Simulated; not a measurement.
# ClH₃NOSi radical: a spread of methods and bases, part 2 of 2

Gaussian basis; the settings change from run to run. The steps go on from the part before.

**7. BHLYP/aug-pcseg-2**

Set apart from the defaults: D4 dispersion.

in.yaml reads:

```yaml
crystal:
  periodic: [false, false, false]
  atoms:
    - {symbol: N, position_ang: [-0.447466, 1.069777, 0.302650]}
    - {symbol: Si, position_ang: [0.431300, -0.174723, -0.456054]}
    - {symbol: O, position_ang: [0.600644, -1.333256, 0.697375]}
    - {symbol: Cl, position_ang: [-0.699560, -0.791500, -2.082633]}
    - {symbol: H, position_ang: [-0.895866, 1.786742, -0.243488]}
    - {symbol: H, position_ang: [-0.176115, 1.392687, 1.217838]}
    - {symbol: H, position_ang: [1.248363, -2.017726, 0.518612]}
basis:
  gaussian: {orbitals: aug-pcseg-2}
magnetization: {spin_polarized: true, initial_magnetization: 1}
hamiltonian: {xc: {name: BHLYP}, dispersion: d4}
output: {forces: true}
```

Started as:

```sh
$ dft run in.yaml --threads 4 --pin off --events-out ev --progress --plain --max-ram 10444MiB
```

Log:

```text
Functional definition: BHLYP
  name "BHLYP"
  cite "Becke, J. Chem. Phys. 98, 1372 (1993) doi:10.1063/1.464304"
  cite "Becke, Phys. Rev. A 38, 3098 (1988) doi:10.1103/PhysRevA.38.3098"
  cite "Lee, Yang & Parr, Phys. Rev. B 37, 785 (1988) doi:10.1103/PhysRevB.37.785"
  parameter a = 0.5
  exchange = (1 - a)*b88_x + a*exact_x
  correlation = lyp_c
1341 factors; their error is unknown
mean field evaluation 1: about -23980.4391 eV, gradient 4.9e1 eV
mean field evaluation 2: about -23975.1248 eV, gradient 6.0e1 eV
mean field evaluation 4: about -23989.0817 eV, gradient 2.1e0 eV
mean field evaluation 8: about -23989.1011 eV, gradient 5.2e-2 eV
mean field evaluation 16: about -23989.3767 eV, gradient 1.9e-4 eV
mean field -23989.37671162 eV, -881.5933335686 hartree, gradient 3.2e-5 eV, S^2 0.753667; 0 other end points of the search recorded, 0 dependent functions left out
the calculation of the forces begins
reference -23989.37691076 eV, -881.5933408869 hartree; 25, 24 occupied and 236, 237 virtual orbitals, 1341 factors
Total energy: -23989.58400882 eV, -881.6009516000 hartree
Atom 0 at    -0.447466     1.069777     0.302650 Å, force     0.133102     0.214986    -0.017564 eV/Å
Atom 1 at     0.431300    -0.174723    -0.456054 Å, force    -0.223070    -0.048798     0.405632 eV/Å
Atom 2 at     0.600644    -1.333256     0.697375 Å, force     0.408466    -0.137120    -0.490779 eV/Å
Atom 3 at    -0.699560    -0.791500    -2.082633 Å, force     0.049913    -0.000727     0.053872 eV/Å
Atom 4 at    -0.895866     1.786742    -0.243488 Å, force     0.171282    -0.275032     0.250197 eV/Å
Atom 5 at    -0.176115     1.392687     1.217838 Å, force    -0.137376    -0.118287    -0.372375 eV/Å
Atom 6 at     1.248363    -2.017726     0.518612 Å, force    -0.402318     0.364978     0.171016 eV/Å
Dipole moment:     0.286625     0.227726     0.210430 e Å
```

Wall time 7.5 s (4 threads of Arm Neoverse V2, shared host); peak memory 0.91 GiB.

Largest force 0.653 eV/Å, dipole 2.03 D, ⟨S²⟩ 0.754.

**8. B3LYP/def2-SVP**

Set apart from the defaults: relativity set to scalar, high accuracy, the search for lower states set to off.

in.yaml: that of step 7 with these lines changed.

```diff
@@ -11,5 +11,7 @@
 basis:
-  gaussian: {orbitals: aug-pcseg-2}
+  gaussian: {orbitals: def2-SVP}
 magnetization: {spin_polarized: true, initial_magnetization: 1}
-hamiltonian: {xc: {name: BHLYP}, dispersion: d4}
+hamiltonian: {xc: {name: B3LYP}, pseudopotentials: {relativity: scalar}}
+accuracy: high
+scf: {lower_state_search: off}
 output: {forces: true}
```

The command is unchanged.

Log:

```text
Functional definition: B3LYP
  name "B3LYP"
  cite "Stephens, Devlin, Chabalowski & Frisch, J. Phys. Chem. 98, 11623 (1994) doi:10.1021/j100096a001"
  cite "Becke, Phys. Rev. A 38, 3098 (1988) doi:10.1103/PhysRevA.38.3098"
  cite "Lee, Yang & Parr, Phys. Rev. B 37, 785 (1988) doi:10.1103/PhysRevB.37.785"
  cite "Vosko, Wilk & Nusair, Can. J. Phys. 58, 1200 (1980) doi:10.1139/p80-159"
  parameter a0 = 0.2
  parameter ax = 0.72
  parameter ac = 0.81
  exchange = (1 - a0 - ax)*slater_x + ax*b88_x + a0*exact_x
  correlation = (1 - ac)*vwn_rpa_c + ac*lyp_c
these checks for a lower state are left out or cut short: stability, starts, cluster_reference, orbital_swaps, neighbouring_geometries, increment
1658 factors; integrals over basis functions are off by at most 8.5e-9 eV
mean field evaluation 1: about -24020.6334 eV, gradient 5.1e1 eV
mean field evaluation 2: about -23997.2692 eV, gradient 8.7e1 eV
mean field evaluation 4: about -24030.4184 eV, gradient 2.5e0 eV
mean field evaluation 8: about -24030.5937 eV, gradient 3.1e-1 eV
mean field evaluation 16: about -24030.5941 eV, gradient 1.2e-4 eV
mean field -24030.59413592 eV, -883.1080459735 hartree, gradient 7.1e-8 eV, S^2 0.751850; 0 other end points of the search recorded, 0 dependent functions left out
the calculation of the forces begins
reference -24030.59417116 eV, -883.1080472683 hartree; 25, 24 occupied and 54, 55 virtual orbitals, 1658 factors
Total energy: -24030.59417116 eV, -883.1080472683 hartree
Relativity: scalar
Atom 0 at    -0.447466     1.069777     0.302650 Å, force    -0.225404     0.020199     0.109465 eV/Å
Atom 1 at     0.431300    -0.174723    -0.456054 Å, force     0.557536     0.330699    -0.433252 eV/Å
Atom 2 at     0.600644    -1.333256     0.697375 Å, force    -0.134308    -0.382941     0.658417 eV/Å
Atom 3 at    -0.699560    -0.791500    -2.082633 Å, force    -0.323930    -0.174722    -0.454309 eV/Å
Atom 4 at    -0.895866     1.786742    -0.243488 Å, force    -0.180863     0.294919    -0.188250 eV/Å
Atom 5 at    -0.176115     1.392687     1.217838 Å, force     0.085010     0.145493     0.357567 eV/Å
Atom 6 at     1.248363    -2.017726     0.518612 Å, force     0.221958    -0.233648    -0.049638 eV/Å
Dipole moment:     0.269669     0.228073     0.230670 e Å
Checks for a lower state left out: stability, starts, cluster_reference, orbital_swaps, neighbouring_geometries, increment
```

Wall time 2.4 s (4 threads of Arm Neoverse V2, shared host).

Largest force 0.780 eV/Å, dipole 2.03 D, ⟨S²⟩ 0.752.

**9. CCSD/cc-pVTZ**

This run has density fitting with def2-universal-jkfit, 4 DIIS vectors.

in.yaml: that of step 8 with these lines changed.

```diff
@@ -11,7 +11,5 @@
 basis:
-  gaussian: {orbitals: def2-SVP}
+  gaussian: {orbitals: cc-pVTZ, fitting: {mean_field: def2-universal-jkfit}}
 magnetization: {spin_polarized: true, initial_magnetization: 1}
-hamiltonian: {xc: {name: B3LYP}, pseudopotentials: {relativity: scalar}}
-accuracy: high
-scf: {lower_state_search: off}
-output: {forces: true}
+hamiltonian: {xc: {name: HF}}
+correlation: {method: ccsd, diis_vectors: 4}
```

The command is unchanged.

Log:

```text
Functional definition: HF
  name "HF"
  cite "Fock, Z. Phys. 61, 126 (1930) doi:10.1007/BF01340294"
  parent pbe
  exchange = exact_x
  correlation = 0
464 factors; integrals over basis functions are off by at most 8.5e-1 eV
mean field evaluation 1: about -23933.0060 eV, gradient 3.2e1 eV
mean field evaluation 2: about -23935.8634 eV, gradient 2.0e1 eV
mean field evaluation 4: about -23937.3588 eV, gradient 1.0e0 eV
mean field evaluation 8: about -23937.3734 eV, gradient 2.0e-6 eV
mean field -23937.37343545 eV, -879.6822484182 hartree, gradient 2.0e-6 eV, S^2 0.755607; 0 other end points of the search recorded, 0 dependent functions left out
12 core orbitals not correlated: weight in the atoms' cores, before any rotation towards them, 1.000 or more for the frozen orbitals, at most 0.000 for the correlated occupied ones
reference -23937.37343545 eV, -879.6822484182 hartree; 13, 12 occupied and 145, 146 virtual orbitals, 464 factors
second order -20.10630359 eV of doubles, -0.00000000 eV of singles
cycle   1  -20.42083664 eV  change   -3.1e-1 eV  update   8.8e-2
cycle   2  -20.84775067 eV  change   -4.3e-1 eV  update   2.6e-2
cycle   3  -20.94806329 eV  change   -1.0e-1 eV  update   1.5e-2
cycle   4  -20.93794757 eV  change    1.0e-2 eV  update   5.2e-3
cycle   5  -20.93615966 eV  change    1.8e-3 eV  update   2.7e-3
cycle   6  -20.93599479 eV  change    1.6e-4 eV  update   1.0e-3
cycle   7  -20.93626163 eV  change   -2.7e-4 eV  update   4.3e-4
cycle   8  -20.93690033 eV  change   -6.4e-4 eV  update   2.0e-4
cycle   9  -20.93706717 eV  change   -1.7e-4 eV  update   9.1e-5
cycle  10  -20.93711006 eV  change   -4.3e-5 eV  update   4.2e-5
cycle  11  -20.93712609 eV  change   -1.6e-5 eV  update   2.1e-5
Total energy: -23958.31056154 eV, -880.4516736105 hartree
```

It took 27 s on 4 threads of Arm Neoverse V2, shared host; peak memory 2.9 GiB.

⟨S²⟩ 0.756, T1 0.013.

**10. CAM-B3LYP/def2-mTZVP**

Options: charge -1, multiplicity 1.

in.yaml: that of step 9 with these lines changed.

```diff
@@ -11,5 +11,4 @@
 basis:
-  gaussian: {orbitals: cc-pVTZ, fitting: {mean_field: def2-universal-jkfit}}
-magnetization: {spin_polarized: true, initial_magnetization: 1}
-hamiltonian: {xc: {name: HF}}
-correlation: {method: ccsd, diis_vectors: 4}
+  gaussian: {orbitals: def2-mTZVP}
+total_charge: -1
+hamiltonian: {xc: {name: CAM-B3LYP}}
```

Launched as before.

Log:

```text
Functional definition: CAM-B3LYP
  name "CAM-B3LYP"
  cite "Yanai, Tew & Handy, Chem. Phys. Lett. 393, 51 (2004) doi:10.1016/j.cplett.2004.06.011"
  cite "Iikura, Tsuneda, Yanai & Hirao, J. Chem. Phys. 115, 3540 (2001) doi:10.1063/1.1383587"
  cite "Becke, Phys. Rev. A 38, 3098 (1988) doi:10.1103/PhysRevA.38.3098"
  cite "Lee, Yang & Parr, Phys. Rev. B 37, 785 (1988) doi:10.1103/PhysRevB.37.785"
  cite "Vosko, Wilk & Nusair, Can. J. Phys. 58, 1200 (1980) doi:10.1139/p80-159"
  parameter alpha = 0.19
  parameter beta = 0.46
  parameter omega = 0.33/bohr
  parameter ac = 0.81
  # Exact exchange under (alpha + beta erf(omega r))/r, Becke's under what is left of 1/r.
  exchange = (1 - alpha - beta)*b88_x + beta*b88_x_sr(omega) + alpha*exact_x + beta*exact_x_lr(omega)
  correlation = (1 - ac)*vwn5_c + ac*lyp_c
874 factors; their error is unknown
274 factors; integrals over basis functions are off by at most 1.8e-5 eV
mean field evaluation 1: about -23985.5102 eV, gradient 4.8e1 eV
mean field evaluation 2: about -23983.3691 eV, gradient 5.9e1 eV
mean field evaluation 4: about -23989.5248 eV, gradient 2.1e0 eV
mean field evaluation 8: about -23989.5316 eV, gradient 3.4e-2 eV
mean field evaluation 16: about -23989.6296 eV, gradient 3.7e-5 eV
mean field -23989.62963038 eV, -881.6026281613 hartree, gradient 3.7e-5 eV, S^2 0.000000; 0 other end points of the search recorded, 0 dependent functions left out
reference -23989.62975389 eV, -881.6026327005 hartree; 25, 25 occupied and 71, 71 virtual orbitals, 874 factors
Total energy: -23989.62975389 eV, -881.6026327005 hartree
```

Wall time 0.75 s (4 threads of Arm Neoverse V2, shared host).

**11. All runs side by side**

| level | charge | multiplicity | geometry | functions | energy (eV) | time |
| --- | --- | --- | --- | --- | --- | --- |
| RPBE/aug-cc-pVDZ | 0 | 2 | relaxed | 127 | -23987.797 | 1.9 s |
| r2SCAN50/cc-pVTZ-DK | 0 | 2 | shaken | 170 | -24042.076 | 5.5 s |
| HF/def2-TZVP | 0 | 2 | relaxed | 154 | -23937.243 | 1.1 s |
| PBE-QIDH/x2c-TZVPPall | 1 | 1 | shaken | 188 | -24023.548 | 9 s |
| wPBEh/ANO-RCC-VTZP | 0 | 2 | relaxed | 170 | -24038.776 | 15 s |
| BHLYP/aug-pcseg-2 | 0 | 2 | relaxed | 261 | -23989.584 | 7.5 s |
| B3LYP/def2-SVP | 0 | 2 | relaxed | 79 | -24030.594 | 2.4 s |
| CCSD/cc-pVTZ | 0 | 2 | relaxed | 170 | -23958.311 | 27 s |
| CAM-B3LYP/def2-mTZVP | -1 | 1 | relaxed | 96 | -23989.630 | 0.75 s |

**12. What came out**

The summary covers parts 1 to 2.

| quantity | value |
| --- | --- |
| runs | 9 |
| quickest | CAM-B3LYP/def2-mTZVP, 0.75 s |
| slowest | CCSD/cc-pVTZ, 27 s |
| spread of total energies, same state and geometry | 101.5 eV |
| dipole, same state and geometry | 1.96 to 2.03 D |

**Reading.** Run time spans a factor of 35, from CAM-B3LYP/def2-mTZVP to CCSD/cc-pVTZ. The jobs differ in tasks and options as well as level. The totals spread over 102 eV; they can't be compared across methods or bases. Some of these runs are scalar-relativistic and others not, which shifts the totals of all-electron atoms past neon by eV; core potentials, where a basis has them, take the core out of the total altogether. At the PBE0-D4/def2-TZVP geometry and in the same state, runs without warnings or point charges leave forces up to 0.78 eV/Å (B3LYP/def2-SVP). At that geometry and state the dipole changes by 4 % between the lowest and highest value.
